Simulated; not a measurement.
# PbSe (Fm-3m): band gap under exact exchange from a Python script

How does exact exchange change the gap of PbSe (Fm-3m)? A script is to give the band gap under exact exchange; the system is PbSe (Fm-3m).

All numbers are computed with an electronic-structure code through its Python package. The levels of theory stand in the script.

## Step 1: The structure

Symmetry: Fm-3m, No. 225, cubic system. Conventional cell: a = 6.121 Å, b = 6.121 Å, c = 6.121 Å, α = 90.00°, β = 90.00°, γ = 90.00°. Around Pb (site symmetry m-3m) lie 6 Se at 3.06 Å. Se (site symmetry m-3m) is surrounded by 6 Pb at 3.06 Å.

No structure file is read: the coordinates are typed or built in the script.

## Step 2: The code

Input file hybrid_pbse.py:

```python
"""Band gap of PbSe from semilocal and hybrid functionals."""

import warnings

import dft as az
import numpy as np
from pymatgen.core import Lattice, Structure
from pymatgen.io.ase import AseAtomsAdaptor
from tabulate import tabulate


def count_gap(report):
    # lowest empty less highest filled band, counting bands; zero where they overlap
    return max(report.get("gap_by_band_count_ev") or 0.0, 0.0)


def main() -> None:
    warnings.simplefilter("ignore", az.DeckWarning)

    pmg_structure = Structure(
        Lattice([(0.0, 3.06065, 3.06065), (3.06065, 0.0, 3.06065), (3.06065, 3.06065, 0.0)]),
        ["Pb", "Se"],
        [
            (0.0, 0.0, 0.0),
            (0.5, 0.5, 0.5),
        ],
    )
    xtal = az.Crystal.from_ase(AseAtomsAdaptor.get_atoms(pmg_structure))

    calc = (
        xtal.calculation()
        .basis(38 * az.Ry)
        .kpoints(density=2.1)
        .occupations("Fixed")
        .band_table()
    )
    rows = []
    for value in ["pbe", "hse06", "b3lyp"]:
        data = calc.functional(value).run(threads=1).report
        width = data["fermi_energy_ev"] - min(e for e in data["eigenvalues_ev"][0] if e > data["fermi_energy_ev"] - 10)
        rows.append((value, count_gap(data), width, data.get("hybrid", {}).get("n_outer", 0), data["n_iterations"]))
    print(tabulate(rows, headers=["functional", "gap by band count eV", "E_F less lowest level within 10 eV (first k)", "exchange loops", "iterations"], floatfmt=".4f", tablefmt="pipe"))


if __name__ == "__main__":
    main()
```

## Step 3: Running it

Started as:

```bash
python hybrid_pbse.py
```

Output:

```text
| functional   |   gap by band count eV |   E_F less lowest level within 10 eV (first k) |   exchange loops |   iterations |
|:-------------|-----------------------:|-----------------------------------------------:|-----------------:|-------------:|
| pbe          |                 0.2868 |                                         6.3004 |                0 |            6 |
| hse06        |                 0.6937 |                                         6.6414 |                2 |           12 |
| b3lyp        |                 1.2202 |                                         6.7947 |                2 |           14 |
```

Wall time 45 s (1 thread of Intel Xeon Platinum 8259CL at 2.50GHz (Skylake/Cascade Lake), shared host); peak memory 1.2 GiB.

## Step 4: What each run gave

One row for each of the 3 runs:

```
run  functional  energy (eV/atom)  gap on the mesh (eV)  SCF cycles  CPU time (s)
  1         pbe        -8688.2970                  0.29           6           0.9
  2       hse06        -8690.8647                  0.69          12            18
  3       b3lyp        -8700.9706                  1.22          14            19
```

Totals under unlike functionals or potentials can't be compared directly.

## Step 5: What came out

```
       quantity                          value
  runs compared                              3
gap on the mesh  0.29 (pbe) to 1.22 eV (b3lyp)
```

In words: PBE gives 0.29 eV, HSE06 gives 0.69 eV and B3LYP gives 1.22 eV. The widest is 0.93 eV above the narrowest. Notes:
- The computed bands are complete only to about 4.8 eV above the Fermi level.
- Energy and stress may still move on a finer k-point mesh.
- Levels are Kohn-Sham eigenvalues on this mesh, without spin-orbit coupling.
- Gaps are read on a coarse mesh, so the true band edges can lie between its points. Spin-orbit coupling is left out, which matters for heavy elements.
